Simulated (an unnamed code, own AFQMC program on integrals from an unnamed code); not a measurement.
# ScNH2F2+ (doublet): quantum Monte Carlo beside coupled cluster as a vertical ion, def2-TZVP, part 2 of 2

unnamed code, Gaussian basis, and an in-house AFQMC program on its integrals; all values are calculated; def2-TZVP, frozen cores. Earlier steps stand in the parts before.

## 8. CCSD(T) on UHF

in.yaml

```yaml
crystal:
  periodic: [false, false, false]
  atoms:
    - {symbol: N, position_ang: [-0.346976, 0.996602, 0.031395]}
    - {symbol: Sc, position_ang: [0.300272, -0.848610, -0.039928]}
    - {symbol: F, position_ang: [1.732328, -1.312717, 1.005641]}
    - {symbol: F, position_ang: [-0.549790, -2.032188, -1.151492]}
    - {symbol: H, position_ang: [0.034258, 1.748409, 0.603409]}
    - {symbol: H, position_ang: [-1.128091, 1.384403, -0.495225]}
basis:
  gaussian: {orbitals: "def2-QZVPP.json"}
total_charge: 1
magnetization: {spin_polarized: true, initial_magnetization: 1}
correlation: {method: ccsd_t, electrons: outside_noble_gas}
```

The run is started by

```sh
dft run in.yaml --threads 1 --pin off --events-out ev --progress --plain --max-ram 16896MiB --backend cuda --devices 0, --max-vram 18GiB
```

The program printed:

```text
Functional definition: HF
  name "HF"
  cite "Fock, Z. Phys. 61, 126 (1930) doi:10.1007/BF01340294"
  parent pbe
  exchange = exact_x
  correlation = 0
2047 factors; integrals over basis functions are off by at most 6.9e-4 eV
mean field evaluation 1: about -27590.6419 eV, gradient 5.7e1 eV
mean field evaluation 2: about -27590.6441 eV, gradient 5.7e1 eV
mean field evaluation 4: about -27600.6009 eV, gradient 3.0e0 eV
mean field evaluation 8: about -27600.6600 eV, gradient 1.9e-1 eV
mean field evaluation 16: about -27600.6475 eV, gradient 1.1e0 eV
mean field evaluation 32: about -27597.4326 eV, gradient 5.7e-3 eV
mean field evaluation 64: about -27593.1433 eV, gradient 2.5e0 eV
mean field evaluation 96: about -27592.3756 eV, gradient 3.2e0 eV
mean field -27600.66062295 eV, -1014.3055694938 hartree, gradient 2.6e-6 eV, S^2 0.758559; 1 other end points of the search recorded, 0 dependent functions left out
determinant -27600.66062295 eV, -1014.3055694938 hartree, with singles and doubles -27623.18266592 eV, -1015.1332393068 hartree
determinant -27597.43263851 eV, -1014.1869432536 hartree, with singles and doubles -27620.16285817 eV, -1015.0222634191 hartree
12 core orbitals not correlated: weight in the atoms' cores, before any rotation towards them, 0.883 or more for the frozen orbitals, at most 0.112 for the correlated occupied ones
reference -27600.66062295 eV, -1014.3055694938 hartree; 12, 11 occupied and 300, 301 virtual orbitals, 2047 factors
second order -22.26621507 eV of doubles, -0.00000000 eV of singles
cycle   1  -22.22266711 eV  change    -2.3e0 eV  update   3.8e-2
cycle   2  -22.30899387 eV  change   -8.6e-2 eV  update   1.3e-2
cycle   3  -22.30795042 eV  change    1.0e-3 eV  update   8.0e-3
cycle   4  -22.30784052 eV  change    1.1e-4 eV  update   2.6e-3
cycle   5  -22.30804359 eV  change   -2.0e-4 eV  update   1.0e-3
cycle   6  -22.30851386 eV  change   -4.7e-4 eV  update   3.5e-4
cycle   7  -22.30847688 eV  change    3.7e-5 eV  update   1.9e-4
cycle   8  -22.30847640 eV  change    4.9e-7 eV  update   7.8e-5
cycle   9  -22.30848320 eV  change   -6.8e-6 eV  update   6.1e-5
cycle  10  -22.30846214 eV  change    2.1e-5 eV  update   2.6e-5
perturbative correction -0.79458086 eV, -0.0292003082 hartree
Total energy: -27623.76366595 eV, -1015.1545906642 hartree
```

Wall time 32 s (1 × NVIDIA H100 80GB HBM3 with 1 thread of AMD EPYC 7R13 (Zen 3), shared host); peak host memory 3 GiB.

From the report: ⟨S²⟩ of the determinant 0.759 (pure doublet: 0.75); correlation -23.1030 eV; T1 0.017; largest double amplitude 0.02.

## 9. wB97M-V (unrestricted)

in.yaml: that of step 8 with these lines changed.

```diff
@@ -10,5 +10,6 @@
 basis:
-  gaussian: {orbitals: "def2-QZVPP.json"}
+  gaussian: {orbitals: def2-TZVP}
 total_charge: 1
 magnetization: {spin_polarized: true, initial_magnetization: 1}
-correlation: {method: ccsd_t, electrons: outside_noble_gas}
+hamiltonian: {xc: {name: wB97M-V}}
+output: {orbitals: {seedname: orbitals}}
```

The run is started by

```sh
dft run in.yaml --threads 1 --pin off --events-out ev --progress --plain --max-ram 5632MiB --backend cpu
```

The program printed:

```text
Functional definition: wB97M-V
  name "wB97M-V"
  cite "Mardirossian & Head-Gordon, J. Chem. Phys. 144, 214110 (2016) doi:10.1063/1.4952647"
  cite "Becke, J. Chem. Phys. 107, 8554 (1997) doi:10.1063/1.475007"
  cite "Vydrov & Van Voorhis, J. Chem. Phys. 133, 244103 (2010) doi:10.1063/1.3521275"
  # Of w^i u^j: cxij and so on, Table III.
  parameter omega = 0.3/bohr
  parameter cx = 0.15
  parameter cx01 = 1.007
  parameter cx10 = 0.259
  parameter css00 = 0.443
  parameter css04 = -1.437
  parameter css10 = -4.535
  parameter css20 = -3.390
  parameter css43 = 4.278
  parameter cos00 = 1.000
  parameter cos10 = 1.358
  parameter cos20 = 2.924
  parameter cos21 = -8.812
  parameter cos60 = -1.390
  parameter cos61 = 9.142
  parameter b = 6.0
  parameter c = 0.01
  gx(w, u) = 1 - cx + cx01*u + cx10*w
  gss(w, u) = css00 + css04*u^4 + css10*w + css20*w^2 + css43*w^4*u^3
  gos(w, u) = cos00 + cos10*w + (cos20 + cos21*u)*w^2 + (cos60 + cos61*u)*w^6
  exchange = spin_sum(e_x_unif_sr(omega)*gx(b97_w, b97_u_x)) + cx*exact_x_sr(omega) + exact_x_lr(omega)
  correlation = spin_sum(e_c_pw_mod_same_spin*gss(b97_w, b97_u_same))
      + integral(e_c_pw_mod_opposite_spin*gos(b97_w_opposite, b97_u_opposite)) + vv10(b, c)
1072 factors; their error is unknown
224 factors; integrals over basis functions are off by at most 1.4e-5 eV
mean field evaluation 1: about -27636.1874 eV, gradient 7.2e1 eV
mean field evaluation 2: about -27580.5806 eV, gradient 1.6e2 eV
mean field evaluation 4: about -27651.8853 eV, gradient 4.6e0 eV
mean field evaluation 8: about -27652.0045 eV, gradient 2.2e-1 eV
mean field evaluation 16: about -27652.0047 eV, gradient 4.1e-4 eV
mean field -27652.00471353 eV, -1016.1924300201 hartree, gradient 5.5e-5 eV, S^2 0.752869; 0 other end points of the search recorded, 0 dependent functions left out
reference -27652.00478839 eV, -1016.1924327714 hartree; 24, 23 occupied and 126, 127 virtual orbitals, 1072 factors
Total energy: -27652.00478839 eV, -1016.1924327714 hartree
```

Run time: 20 s. Hardware: 1 thread of AMD EPYC 7R13 (Zen 3), shared host; peak memory 3 GiB.

From the report: ⟨S²⟩ of the determinant 0.753 (pure doublet: 0.75).

## 10. B2PLYP (unrestricted)

in.yaml: that of step 9 with these lines changed.

```diff
@@ -13,3 +13,3 @@
 magnetization: {spin_polarized: true, initial_magnetization: 1}
-hamiltonian: {xc: {name: wB97M-V}}
-output: {orbitals: {seedname: orbitals}}
+hamiltonian: {xc: {name: B2PLYP}}
+correlation: {electrons: outside_noble_gas}
```

Same command.

The program printed:

```text
Functional definition: B2PLYP
  name "B2PLYP"
  cite "Grimme, J. Chem. Phys. 124, 034108 (2006) doi:10.1063/1.2148954"
  cite "Becke, Phys. Rev. A 38, 3098 (1988) doi:10.1103/PhysRevA.38.3098"
  cite "Lee, Yang & Parr, Phys. Rev. B 37, 785 (1988) doi:10.1103/PhysRevB.37.785"
  parameter a = 0.53
  parameter c = 0.27
  exchange = (1 - a)*b88_x + a*exact_x
  correlation = (1 - c)*lyp_c + c*(mp2_os + mp2_ss)
1150 factors; integrals over basis functions are off by at most 9.9e-4 eV
mean field evaluation 1: about -27623.8024 eV, gradient 7.0e1 eV
mean field evaluation 2: about -27623.8493 eV, gradient 6.9e1 eV
mean field evaluation 4: about -27637.4091 eV, gradient 1.5e1 eV
mean field evaluation 8: about -27638.3395 eV, gradient 1.1e0 eV
mean field evaluation 16: about -27638.3449 eV, gradient 1.8e-3 eV
mean field evaluation 32: about -27565.7048 eV, gradient 7.0e1 eV
mean field -27638.34490717 eV, -1015.6904413956 hartree, gradient 7.2e-6 eV, S^2 0.754596; 1 other end points of the search recorded, 0 dependent functions left out
12 core orbitals not correlated: weight in the atoms' cores, before any rotation towards them, 0.921 or more for the frozen orbitals, at most 0.075 for the correlated occupied ones
reference -27638.34506733 eV, -1015.6904472811 hartree; 12, 11 occupied and 126, 127 virtual orbitals, 1150 factors
second order -24.80359350 eV of doubles, -0.00000000 eV of singles
Total energy: -27645.04203757 eV, -1015.9365563982 hartree
```

Wall time 12 s (1 thread of AMD EPYC 7R13 (Zen 3), shared host); peak memory 3.1 GiB.

From the report: ⟨S²⟩ of the determinant 0.755 (pure doublet: 0.75).

## 11. Phaseless AFQMC, CISD trial on UHF

It reads the integrals that the CCSD(T) run on this determinant wrote.

The run is started by

```sh
afqmc ham --method phaseless --trial cisd --walkers 400 --populations 10 --least-time 60 --time-step 0.005 --steps-per-block 50 --equilibration-blocks 40 --max-blocks 4000 --target-error 0.00029 --factor-cut 1e-05 --start spin_pure --seed 2517 --release-times 0.24,0.48,0.8,1.2 --release-step 0.04 --release-every 5 --taylor-order 6
```

The program printed:

```text
orbitals 138  electrons 12 11  factors 1075 of 1150
reference energy -1014.27366585 Eh
CCSD correlation -0.75409590 Eh in 15 cycles, weight of the determinant in the CISD state 0.8420
energy of the start -1015.026965 Eh
 block  time / (1/Eh)  mean weight  energy / Eh
     1     0.250  1.0009  -1015.018536
     2     0.500  1.0005  -1015.039428
     3     0.750  0.9975  -1015.043872
     4     1.000  1.0023  -1015.048948
     5     1.250  0.9988  -1015.051829
     6     1.500  1.0015  -1015.051237
     7     1.750  0.9992  -1015.049906
     8     2.000  0.9995  -1015.048872
     9     2.250  1.0000  -1015.047310
    10     2.500  1.0005  -1015.054706
    15     3.750  0.9977  -1015.050370
    22     5.500  0.9995  -1015.063921
    29     7.250  1.0011  -1015.050985
    36     9.000  1.0006  -1015.067111
    43    10.750  1.0016  -1015.057409
    50    12.500  0.9991  -1015.052709
    57    14.250  0.9995  -1015.065148
    64    16.000  1.0017  -1015.053915
    71    17.750  0.9994  -1015.052978
    78    19.500  1.0003  -1015.050510
    85    21.250  0.9990  -1015.049179
    92    23.000  1.0025  -1015.048086
    99    24.750  1.0001  -1015.051854
   106    26.500  0.9970  -1015.051115
   113    28.250  0.9955  -1015.054195
   120    30.000  0.9972  -1015.054770
   127    31.750  1.0001  -1015.057830
   134    33.500  1.0016  -1015.056680
   141    35.250  0.9985  -1015.053414
   148    37.000  1.0040  -1015.049638
   155    38.750  1.0008  -1015.049903
   162    40.500  0.9985  -1015.052563
   169    42.250  0.9985  -1015.044993
   176    44.000  1.0004  -1015.053970
   183    45.750  0.9977  -1015.045692
   190    47.500  0.9999  -1015.042734
   197    49.250  1.0033  -1015.057500
   204    51.000  1.0009  -1015.049361
   211    52.750  0.9982  -1015.051662
   218    54.500  1.0010  -1015.046150
   225    56.250  0.9988  -1015.045040
   232    58.000  1.0005  -1015.050071
   239    59.750  0.9968  -1015.050572
   246    61.500  0.9969  -1015.045362
   253    63.250  0.9995  -1015.057057
   260    65.000  1.0011  -1015.059111
   267    66.750  0.9992  -1015.059471
   274    68.500  0.9993  -1015.050961
   281    70.250  0.9977  -1015.048049
error from the spread of 10 populations
released: time / (1/Eh)  energy / Eh  error  mean overlap
  0.24  -1015.051864  0.000802  0.9983
  0.48  -1015.053573  0.000809  0.9845
  0.80  -1015.054378  0.001579  0.9686
  1.20  -1015.060877  0.001626  0.9142
energy -1015.052480 +/- 0.000800 Eh
```

Hardware: 1 × NVIDIA H100 80GB HBM3 with 2 threads of AMD EPYC 7R13 (Zen 3), shared host.

Energy -27620.9851 ± 0.0218 eV. Caveats: constraint bias not in the error; error above the target.

## 12. AFQMC on the ladder

On the UHF determinant, counted from CCSD(T) (a yardstick, not exact):

```csv
level,energy (eV),from CCSD(T) (kcal/mol),statistical error (kcal/mol)
HF,-27599.7925,+488.60,
MP2,-27620.0840,+20.67,
CCSD,-27620.3125,+15.40,
CCSD(T),-27620.9801,0.00,
"Phaseless AFQMC, CISD trial, step 0.005, 400 walkers",-27620.9851,-0.11,0.50
```

The functionals' totals stand on their own zeros and serve differences with other points: PBE -27642.404 eV; r2SCAN -27651.492 eV; PBE0 -27643.122 eV; B3LYP -27655.750 eV; wB97M-V -27652.005 eV; B2PLYP -27645.042 eV.

## 13. Outcome

This closing draws on all 2 parts.

```
                                       quantity                  value
Phaseless AFQMC, CISD trial on UHF from CCSD(T)  -0.11 ± 0.50 kcal/mol
```

In words: On UHF the phaseless walk with the CISD trial lies -0.11 kcal/mol from CCSD(T), within three error bars. Error bars are statistical and leave out the constraint, the time step and what remains of the start.
